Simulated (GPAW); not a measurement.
The system is InSnTe2.

```
Te Sn In
1.0
     2.23243    1.28889    7.22834
    -2.23243    1.28889    7.22834
     0.00000   -2.57779    7.22834
Te Sn In
2 1 1
Direct
  0.25088 0.25088 0.25088
  0.74912 0.74912 0.74912
  0.50000 0.50000 0.50000
  0.00000 0.00000 0.00000
```

The cell comes from a database or a generator and needn't be the stable form of this composition.

Base run:

```yaml
Program: GPAW 26.7.0
Functional: LDA
Potentials_or_basis: the program's PAW data sets (release 1.2.1) made for this functional
Cutoff: 450 eV
Basis: pw
k_mesh: 6 × 6 × 6
Occupations: fermi-dirac, width 0.05 eV
Spin: no spin polarisation
```

Its results: band gap on the k mesh none (metal or under the smearing width); pressure -4.0 GPa; largest force 0.040 eV/Å.

The run is repeated on the same cell with these changes: functional from LDA to PBEsol; potentials or basis from the program's PAW data sets (release 1.2.1) made for this functional to PAW data sets generated in the run's folder for this functional. What comes out?

Band gap on the k mesh none (metal or under the smearing width); pressure -2.7 GPa; largest force 0.043 eV/Å.

Caveats: the cutoff is short for stress and forces, so pressures can be off by a GPa or more.

Not every run made on this cell is shown here.

Wall time of the runs with 4 atoms in the input: PBEsol single point, 50 s on one thread of Intel Xeon 6975P-C (Granite Rapids); LDA single point, 87 s on one thread of Arm Neoverse V2. This isn't a like-for-like benchmark. The hosts were shared with other jobs, which can slow a run.
